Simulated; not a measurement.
# F2 with Br2: superposition error and deformation, part 2 of 3

Gaussian basis. Earlier steps stand in the parts before.

### 10 revPBE-D4/def2-TZVPPD

The inputs:

a/in.yaml

```yaml
crystal:
  periodic: [false, false, false]
  atoms:
    - {symbol: F, position_ang: [0.206313, 0.352852, -1.285808]}
    - {symbol: F, position_ang: [0.030271, 0.036272, -2.617890]}
basis:
  gaussian: {orbitals: "def2-TZVPPD.json"}
hamiltonian: {xc: {name: revPBE}, dispersion: d4}
```

b/in.yaml

```yaml
crystal:
  periodic: [false, false, false]
  atoms:
    - {symbol: Br, position_ang: [-0.680052, -1.177663, 2.086520]}
    - {symbol: Br, position_ang: [0.443468, 0.788541, 1.817178]}
basis:
  gaussian: {orbitals: "def2-TZVPPD.json"}
hamiltonian: {xc: {name: revPBE}, dispersion: d4}
```

The same command starts each run, in its folder.

The run is started by

```console
dft run in.yaml --threads 4 --pin off --events-out ev --progress --plain --max-ram 9574MiB
```

Output in a, cut to the lines that bear on the results:

```text
Functional definition: revPBE
  name "revPBE"
  cite "Zhang & Yang, Phys. Rev. Lett. 80, 890 (1998) doi:10.1103/PhysRevLett.80.890"
  cite "Perdew, Burke & Ernzerhof, Phys. Rev. Lett. 77, 3865 (1996) doi:10.1103/PhysRevLett.77.3865"
[...]
394 factors; their error is unknown
[...]
mean field -5429.88682592 eV, -199.5446603430 hartree, gradient 2.3e-6 eV, S^2 0.000000; 0 other end points of the search recorded, 0 dependent functions left out
reference -5429.88688292 eV, -199.5446624379 hartree; 9, 9 occupied and 71, 71 virtual orbitals, 394 factors
Total energy: -5429.91078787 eV, -199.5455409285 hartree
```

Log of b, cut to the lines that bear on the results:

```text
[... 4 set-up lines as earlier in the session ...]
[...]
840 factors; their error is unknown
[...]
mean field -140080.53984769 eV, -5147.8648894025 hartree, gradient 9.7e-6 eV, S^2 0.000000; 0 other end points of the search recorded, 0 dependent functions left out
reference -140080.53991051 eV, -5147.8648917110 hartree; 35, 35 occupied and 79, 79 virtual orbitals, 840 factors
Total energy: -140080.63387967 eV, -5147.8683450141 hartree
```

They took 0.25 s (a), 0.65 s (b) on 4 threads of Arm Neoverse V1, shared host.

### 11 B97M-V/def2-TZVPPD

The same edit goes into each in.yaml of step 10 (a, b):

```diff
-hamiltonian: {xc: {name: revPBE}, dispersion: d4}
+hamiltonian: {xc: {name: B97M-V}}
```

The same command starts each run, in its folder.

The run is started by

```console
dft run in.yaml --threads 4 --pin off --events-out ev --progress --plain --max-ram 9574MiB
```

a printed, cut to the lines that bear on the results:

```text
Functional definition: B97M-V
  name "B97M-V"
  cite "Mardirossian & Head-Gordon, J. Chem. Phys. 142, 074111 (2015) doi:10.1063/1.4907719"
[... 2 set-up lines as earlier in the session ...]
  # Of w^i u^j: cxij and so on, Table III.
[...]
  gx(w, u) = cx00 + cx01*u + cx02*u^2 + (cx10 + cx11*u)*w
[...]
  gos(w, u) = cos00 + cos01*u + cos03*u^3 + cos10*w + cos32*w^3*u^2
[...]
      + integral(e_c_pw_mod_opposite_spin*gos(b97_w_opposite, b97_u_opposite)) + vv10(b, c)
394 factors; their error is unknown
[...]
mean field -5429.40798854 eV, -199.5270633939 hartree, gradient 1.8e-5 eV, S^2 0.000000; 0 other end points of the search recorded, 0 dependent functions left out
reference -5429.40804966 eV, -199.5270656401 hartree; 9, 9 occupied and 71, 71 virtual orbitals, 394 factors
Total energy: -5429.40804966 eV, -199.5270656401 hartree
```

Log of b, cut to the lines that bear on the results:

```text
[... 5 set-up lines as earlier in the session ...]
  # Of w^i u^j: cxij and so on, Table III.
[...]
  gx(w, u) = cx00 + cx01*u + cx02*u^2 + (cx10 + cx11*u)*w
[...]
  gos(w, u) = cos00 + cos01*u + cos03*u^3 + cos10*w + cos32*w^3*u^2
[...]
      + integral(e_c_pw_mod_opposite_spin*gos(b97_w_opposite, b97_u_opposite)) + vv10(b, c)
840 factors; their error is unknown
[...]
mean field -140067.22675180 eV, -5147.3756421524 hartree, gradient 3.3e-5 eV, S^2 0.000000; 0 other end points of the search recorded, 0 dependent functions left out
reference -140067.22682119 eV, -5147.3756447026 hartree; 35, 35 occupied and 79, 79 virtual orbitals, 840 factors
Total energy: -140067.22682119 eV, -5147.3756447026 hartree
```

They took 0.55 s (a), 2.3 s (b) on 4 threads of Arm Neoverse V1, shared host.

### 12 HSE06-D4/def2-TZVPPD

Each input of step 11 (a, b) changes in the same lines:

```diff
-hamiltonian: {xc: {name: B97M-V}}
+hamiltonian: {xc: hse06, dispersion: d4}
```

Each run has its own folder and the same command.

The run is started by

```console
dft run in.yaml --threads 4 --pin off --events-out ev --progress --plain --max-ram 9574MiB
```

a printed, cut to the lines that bear on the results:

```text
Functional definition: HSE06
  name "HSE06"
  cite "Heyd, Scuseria & Ernzerhof, J. Chem. Phys. 118, 8207 (2003) doi:10.1063/1.1564060"
  cite "Krukau, Vydrov, Izmaylov & Scuseria, J. Chem. Phys. 125, 224106 (2006) doi:10.1063/1.2404663"
  cite "Heyd & Scuseria, J. Chem. Phys. 120, 7274 (2004) doi:10.1063/1.1668634"
  cite "Ernzerhof & Perdew, J. Chem. Phys. 109, 3313 (1998) doi:10.1063/1.476928"
[...]
394 factors; their error is unknown
24 factors; integrals over basis functions are off by at most 1.0e-4 eV
[...]
mean field -5426.00528212 eV, -199.4020162393 hartree, gradient 3.3e-5 eV, S^2 0.000000; 0 other end points of the search recorded, 0 dependent functions left out
reference -5426.00532098 eV, -199.4020176676 hartree; 9, 9 occupied and 71, 71 virtual orbitals, 394 factors
Total energy: -5426.00908003 eV, -199.4021558099 hartree
```

Log of b, cut to the lines that bear on the results:

```text
[... 6 set-up lines as earlier in the session ...]
[...]
944 factors; their error is unknown
42 factors; integrals over basis functions are off by at most 2.6e-4 eV
[...]
mean field -140076.52061329 eV, -5147.7171852625 hartree, gradient 7.1e-6 eV, S^2 0.000000; 0 other end points of the search recorded, 0 dependent functions left out
reference -140076.52065556 eV, -5147.7171868160 hartree; 35, 35 occupied and 79, 79 virtual orbitals, 944 factors
Total energy: -140076.55272190 eV, -5147.7183652323 hartree
```

Times: 0.3 s (a), 1.1 s (b) on 4 threads of Arm Neoverse V1, shared host.

### 13 CCSD(T)/def2-TZVPPD

Each input of step 12 (a, b) changes in the same lines:

```diff
-hamiltonian: {xc: hse06, dispersion: d4}
+correlation: {method: ccsd_t}
```

Each run has its own folder and the same command.

The run is started by

```console
dft run in.yaml --threads 4 --pin off --events-out ev --progress --plain --max-ram 9574MiB
```

Output in a, cut to the lines that bear on the results:

```text
Functional definition: HF
  name "HF"
  cite "Fock, Z. Phys. 61, 126 (1930) doi:10.1007/BF01340294"
[... 1 set-up line as earlier in the session ...]
[...]
523 factors; integrals over basis functions are off by at most 5.9e-4 eV
[...]
mean field -5408.76462961 eV, -198.7684339457 hartree, gradient 7.2e-7 eV, S^2 0.000000; 0 other end points of the search recorded, 0 dependent functions left out; unrestricted orbitals would lower it
[...]
reference -5408.76462961 eV, -198.7684339457 hartree; 7, 7 occupied and 71, 71 virtual orbitals, 523 factors
second order -14.10511086 eV of doubles, -0.00000000 eV of singles
cycle   1  -13.79884559 eV  change    3.1e-1 eV  update   7.4e-2
[...]
cycle  10  -14.24075708 eV  change    5.9e-6 eV  update   5.1e-6
perturbative correction -0.47821136 eV, -0.0175739433 hartree
Total energy: -5423.48359804 eV, -199.3093460588 hartree
```

Output in b, cut to the lines that bear on the results:

```text
[... 4 set-up lines as earlier in the session ...]
[...]
725 factors; integrals over basis functions are off by at most 8.7e-4 eV
[...]
mean field -139997.74487667 eV, -5144.8222303381 hartree, gradient 4.4e-6 eV, S^2 0.000000; 0 other end points of the search recorded, 0 dependent functions left out
18 core orbitals not correlated: weight in the atoms' cores, before any rotation towards them, 1.000 or more for the frozen orbitals, at most 0.000 for the correlated occupied ones
reference -139997.74487667 eV, -5144.8222303381 hartree; 17, 17 occupied and 79, 79 virtual orbitals, 725 factors
second order -14.96850930 eV of doubles, -0.00000000 eV of singles
cycle   1  -14.90246546 eV  change    6.6e-2 eV  update   6.7e-2
[...]
cycle   8  -15.27311084 eV  change   -3.4e-5 eV  update   1.9e-5
perturbative correction -0.53317654 eV, -0.0195938764 hartree
Total energy: -140013.55116405 eV, -5145.4031006852 hartree
```

Wall times: 0.6 s (a), 2.2 s (b) on 4 threads of Arm Neoverse V1, shared host.

### 14 Relaxing F2 alone

The input, relax-a/in.yaml:

```yaml
crystal:
  periodic: [false, false, false]
  atoms:
    - {symbol: F, position_ang: [0.206313, 0.352852, -1.285808]}
    - {symbol: F, position_ang: [0.030271, 0.036272, -2.617890]}
basis:
  gaussian: {orbitals: def2-TZVP}
hamiltonian: {xc: pbe0, dispersion: d4}
relax: {f_tol: 0.005, max_steps: 200}
```

The run is started by

```console
dft run in.yaml --threads 4 --pin off --events-out ev --progress --plain --max-ram 9574MiB
```

Log, cut to the lines that bear on the results:

```text
[... 5 set-up lines as earlier in the session ...]
[...]
312 factors; their error is unknown
[...]
mean field -5426.18190317 eV, -199.4085069433 hartree, gradient 1.1e-5 eV, S^2 0.000000; 0 other end points of the search recorded, 0 dependent functions left out
[...]
reference -5426.18239415 eV, -199.4085249866 hartree; 9, 9 occupied and 53, 53 virtual orbitals, 312 factors
Total energy: -5426.18655958 eV, -199.4086780632 hartree
Atom 0 at     0.206005     0.352299    -1.288136 Å, force     0.000097     0.000174     0.000732 eV/Å
Atom 1 at     0.030579     0.036825    -2.615562 Å, force    -0.000097    -0.000174    -0.000732 eV/Å
Dipole moment:    -0.000000     0.000000     0.000000 e Å
```

Wall time 0.75 s (4 threads of Arm Neoverse V1, shared host).

The steps of the relaxation:

```tsv
step	energy from step 1 (eV)	largest force component (eV/Å)
1	0.0000	0.1934
2	-0.0004	0.0706
3	-0.0005	0.0007
```

The bond:

```tsv
bond	before (Å)	after (Å)	change (Å)
F1–F2	1.380	1.376	-0.005
```

### 15 Relaxing Br2 alone

The input, relax-b/in.yaml:

```yaml
crystal:
  periodic: [false, false, false]
  atoms:
    - {symbol: Br, position_ang: [-0.680052, -1.177663, 2.086520]}
    - {symbol: Br, position_ang: [0.443468, 0.788541, 1.817178]}
basis:
  gaussian: {orbitals: def2-TZVP}
hamiltonian: {xc: pbe0, dispersion: d4}
relax: {f_tol: 0.005, max_steps: 200}
```

The run is started by

```console
dft run in.yaml --threads 4 --pin off --events-out ev --progress --plain --max-ram 9574MiB
```

Log, cut to the lines that bear on the results:

```text
[... 5 set-up lines as earlier in the session ...]
[...]
684 factors; integrals over basis functions are off by at most 2.6e-4 eV
[...]
reference -140076.23561158 eV, -5147.7067116429 hartree; 35, 35 occupied and 61, 61 virtual orbitals, 684 factors
Total energy: -140076.26911392 eV, -5147.7079428313 hartree
Atom 0 at    -0.680289    -1.178078     2.086577 Å, force     0.001087     0.001902    -0.000261 eV/Å
Atom 1 at     0.443705     0.788956     1.817121 Å, force    -0.001087    -0.001902     0.000261 eV/Å
Dipole moment:     0.000000    -0.000000    -0.000000 e Å
```

Run time: 2.5 s. Hardware: 4 threads of Arm Neoverse V1, shared host.

Step by step:

```tsv
step	energy from step 1 (eV)	largest force component (eV/Å)
1	0.0000	0.0117
2	0.0000	0.0019
```

The bond:

```tsv
bond	before (Å)	after (Å)	change (Å)
Br1–Br2	2.281	2.281	+0.001
```

### 16 PBE-D4/def2-TZVPPD

The input, free-a/in.yaml:

```yaml
crystal:
  periodic: [false, false, false]
  atoms:
    - {symbol: F, position_ang: [0.206005, 0.352299, -1.288136]}
    - {symbol: F, position_ang: [0.030579, 0.036825, -2.615562]}
basis:
  gaussian: {orbitals: "def2-TZVPPD.json"}
hamiltonian: {xc: pbe, dispersion: d4}
```

The input, free-b/in.yaml:

```yaml
crystal:
  periodic: [false, false, false]
  atoms:
    - {symbol: Br, position_ang: [-0.680289, -1.178078, 2.086577]}
    - {symbol: Br, position_ang: [0.443705, 0.788956, 1.817121]}
basis:
  gaussian: {orbitals: "def2-TZVPPD.json"}
hamiltonian: {xc: pbe, dispersion: d4}
```

The same command starts each run, in its folder.

The run is started by

```console
dft run in.yaml --threads 4 --pin off --events-out ev --progress --plain --max-ram 9574MiB
```

Log of free-a, cut to the lines that bear on the results:

```text
[... 4 set-up lines as earlier in the session ...]
[...]
394 factors; their error is unknown
[...]
mean field -5426.59681131 eV, -199.4237545364 hartree, gradient 7.7e-5 eV, S^2 0.000000; 0 other end points of the search recorded, 0 dependent functions left out
reference -5426.59685585 eV, -199.4237561730 hartree; 9, 9 occupied and 71, 71 virtual orbitals, 394 factors
Total energy: -5426.60204187 eV, -199.4239467558 hartree
```

free-b printed, cut to the lines that bear on the results:

```text
[... 4 set-up lines as earlier in the session ...]
[...]
840 factors; their error is unknown
[...]
mean field -140071.53785541 eV, -5147.5340722880 hartree, gradient 1.6e-6 eV, S^2 0.000000; 0 other end points of the search recorded, 0 dependent functions left out
reference -140071.53790324 eV, -5147.5340740457 hartree; 35, 35 occupied and 79, 79 virtual orbitals, 840 factors
Total energy: -140071.57799818 eV, -5147.5355475076 hartree
```

They took 0.2 s (free-a), 0.65 s (free-b) on 4 threads of Arm Neoverse V1, shared host.

### 17 r2SCAN-D4/def2-TZVPPD

Each input of step 16 (free-a, free-b) changes in the same lines:

```diff
-hamiltonian: {xc: pbe, dispersion: d4}
+hamiltonian: {xc: r2scan, dispersion: d4}
```

The same command starts each run, in its folder.

The run is started by

```console
dft run in.yaml --threads 4 --pin off --events-out ev --progress --plain --max-ram 9574MiB
```

Output in free-a, cut to the lines that bear on the results:

```text
[... 5 set-up lines as earlier in the session ...]
[...]
394 factors; their error is unknown
[...]
mean field -5429.16417970 eV, -199.5181035842 hartree, gradient 6.7e-6 eV, S^2 0.000000; 0 other end points of the search recorded, 0 dependent functions left out
reference -5429.16419346 eV, -199.5181040900 hartree; 9, 9 occupied and 71, 71 virtual orbitals, 394 factors
Total energy: -5429.16541272 eV, -199.5181488970 hartree
```

Log of free-b, cut to the lines that bear on the results:

```text
[... 5 set-up lines as earlier in the session ...]
[...]
840 factors; their error is unknown
[...]
mean field -140091.58800380 eV, -5148.2709016509 hartree, gradient 4.4e-6 eV, S^2 0.000000; 0 other end points of the search recorded, 0 dependent functions left out
reference -140091.58801712 eV, -5148.2709021402 hartree; 35, 35 occupied and 79, 79 virtual orbitals, 840 factors
Total energy: -140091.59535588 eV, -5148.2711718349 hartree
```

They took 0.55 s (free-a), 1.4 s (free-b) on 4 threads of Arm Neoverse V1, shared host.

### 18 PBE0-D4/def2-TZVPPD

Each input of step 17 (free-a, free-b) changes in the same lines:

```diff
-hamiltonian: {xc: r2scan, dispersion: d4}
+hamiltonian: {xc: pbe0, dispersion: d4}
+output: {orbitals: {seedname: orbitals}}
```

Each run has its own folder and the same command.

The run is started by

```console
dft run in.yaml --threads 4 --pin off --events-out ev --progress --plain --max-ram 9574MiB
```

free-a printed, cut to the lines that bear on the results:

```text
[... 5 set-up lines as earlier in the session ...]
[...]
394 factors; their error is unknown
[...]
mean field -5426.21254323 eV, -199.4096329447 hartree, gradient 3.7e-6 eV, S^2 0.000000; 0 other end points of the search recorded, 0 dependent functions left out
reference -5426.21257261 eV, -199.4096340246 hartree; 9, 9 occupied and 71, 71 virtual orbitals, 394 factors
Total energy: -5426.21673804 eV, -199.4097871012 hartree
```

Output in free-b, cut to the lines that bear on the results:

```text
[... 5 set-up lines as earlier in the session ...]
[...]
944 factors; their error is unknown
[...]
mean field -140076.27196597 eV, -5147.7080476423 hartree, gradient 1.4e-5 eV, S^2 0.000000; 0 other end points of the search recorded, 0 dependent functions left out
reference -140076.27199816 eV, -5147.7080488252 hartree; 35, 35 occupied and 79, 79 virtual orbitals, 944 factors
Total energy: -140076.30550051 eV, -5147.7092800136 hartree
```

Times: 0.25 s (free-a), 0.9 s (free-b) on 4 threads of Arm Neoverse V1, shared host.

### 19 B3LYP-D4/def2-TZVPPD

The same edit goes into each in.yaml of step 18 (free-a, free-b):

```diff
-hamiltonian: {xc: pbe0, dispersion: d4}
-output: {orbitals: {seedname: orbitals}}
+hamiltonian: {xc: {name: B3LYP}, dispersion: d4}
```

Each run has its own folder and the same command.

The run is started by

```console
dft run in.yaml --threads 4 --pin off --events-out ev --progress --plain --max-ram 9574MiB
```

Output in free-a, cut to the lines that bear on the results:

```text
[... 6 set-up lines as earlier in the session ...]
[...]
394 factors; their error is unknown
[...]
mean field -5431.40452417 eV, -199.6004347249 hartree, gradient 1.4e-5 eV, S^2 0.000000; 0 other end points of the search recorded, 0 dependent functions left out
reference -5431.40470674 eV, -199.6004414342 hartree; 9, 9 occupied and 71, 71 virtual orbitals, 394 factors
Total energy: -5431.41298672 eV, -199.6007457179 hartree
```

Output in free-b, cut to the lines that bear on the results:

```text
[... 6 set-up lines as earlier in the session ...]
[...]
912 factors; their error is unknown
[...]
mean field -140094.02608393 eV, -5148.3604994429 hartree, gradient 1.2e-5 eV, S^2 0.000000; 0 other end points of the search recorded, 0 dependent functions left out
reference -140094.02629745 eV, -5148.3605072896 hartree; 35, 35 occupied and 79, 79 virtual orbitals, 912 factors
Total energy: -140094.09392165 eV, -5148.3629924331 hartree
```

They took 0.3 s (free-a), 1 s (free-b) on 4 threads of Arm Neoverse V1, shared host.

(Part 2 of 3 ends here.)
